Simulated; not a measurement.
# La (Lanthanum) (101): surface energy and levels

The task, for La (Lanthanum): cut the (101) surface, relax it and get its surface energy and levels.

Program: an electronic-structure code. Level of theory: DFT PBEsol, scalar-relativistic, plane waves, PAW. These are calculated values, not measurements.

1 further run of the same task is left out (set aside as unsound or not needed).

## 1. The starting structure

The structure is hexagonal, space group P6_3/mmc (No. 194). Conventional cell: a = 3.639 Å, b = 3.639 Å, c = 6.004 Å, α = 90.00°, β = 90.00°, γ = 120.00°. Around La (site symmetry -6m2) lie 12 La at 3.64 to 3.66 Å.

As a file:

```
CELL_PARAMETERS angstrom
3.63933 0.00000 0.00000
-1.81967 3.15175 0.00000
0.00000 0.00000 6.00374
ATOMIC_POSITIONS crystal
La 0.33333 0.66667 0.25000
La 0.66667 0.33333 0.75000
```

This cell was relaxed beforehand with the same method: volume 34.43 Å³/atom, gap on the mesh none (metal).

## 2. Bulk reference on the slab's mesh

Input file input.yaml:

```yaml
crystal:
  lattice:
    - [3.6393324308, 0.0, 0.0]
    - [-1.8196662154, 6.780745122, 0.0]
    - [1.8196662154, 1.4649651665, 2.7905971525]
  atoms:
    - { symbol: La, position: [0.0833333333, 0.75, 0.5833333333] }
    - { symbol: La, position: [0.9166666667, 0.25, 0.4166666667] }
basis:
  ecutwfc: 420
kpoints:
  mp_grid: { grid: [10, 5, 12] }
hamiltonian:
  xc: pbesol
scf:
  occupations: { method: gaussian, width: 0.1 }
output:
  forces: true
  stress: true
  eigenvalues: true
```

Started as:

```bash
$ dft run input.yaml --threads 1 --pin off --max-ram 2560MiB --backend cpu --events-out ev --progress --plain --runs-dir out
```

Standard output, shortened:

```text
[...]
SCF converged after 6 iterations
Free energy (F): -12322.488437 eV
[...]
E sigma→0 (E₀):  -12322.478807 eV
Entropy (-TS):   -0.019260 eV (-9.630 meV/atom)
Fermi energy:    11.870905 eV
[...]
--- Forces (eV/Å), atoms counted from 1 ---
  atom   1  La     0.00392107    -0.00329665    -0.00434523
  atom   2  La    -0.00392107     0.00329665     0.00434523
[...]
--- Stress (GPa, compression-positive) ---
       -0.003918       0.033301       0.096456
        0.033301      -0.109224       0.127812
        0.096456       0.127812       0.102416
  P = ⅓ Tr σ = -0.0036 GPa (-0.036 kbar)
--- Band table (eV; the first three rows and the last of 302) ---
  k-point 0: bands = ["-20.8615", "-20.6069", "-5.3402", "-3.8326", "-3.8299", "-3.6378", "-3.6235", "-3.6208", "8.7157", "10.0417", "12.8970", "13.2844", "13.2851", "13.4258", "13.4968"]
[...]
```

Run time: 54 s. Hardware: 1 thread of AMD EPYC (Zen 3), shared host; peak memory 0.56 GiB.

The bulk reference has the slab's in-plane cell, mesh and smearing. Its energy with the smearing taken to zero: -6161.2394 eV/atom.

## 3. Cutting the (101) slab

Miller indices refer to the conventional cell of the relaxed bulk, P6_3/mmc (No. 194): a = 3.639 Å, b = 3.639 Å, c = 6.004 Å, α = 90.00°, β = 90.00°, γ = 120.00°.

The slab is a (101) slab, 11.6 Å thick as cut, with 15 Å of vacuum; its outer planes are La (top) and La (bottom).

The slab as cut. Its planes from the bottom up:

| plane | atoms per cell | height over the lowest (Å) |
| --- | --- | --- |
| 1 | La | 0.00 |
| 2 | La | 0.47 |
| 3 | La | 2.79 |
| 4 | La | 3.26 |
| 5 | La | 5.58 |
| 6 | La | 6.05 |
| 7 | La | 8.37 |
| 8 | La | 8.84 |
| 9 | La | 11.16 |
| 10 | La | 11.63 |

[end of part 1 of 3]
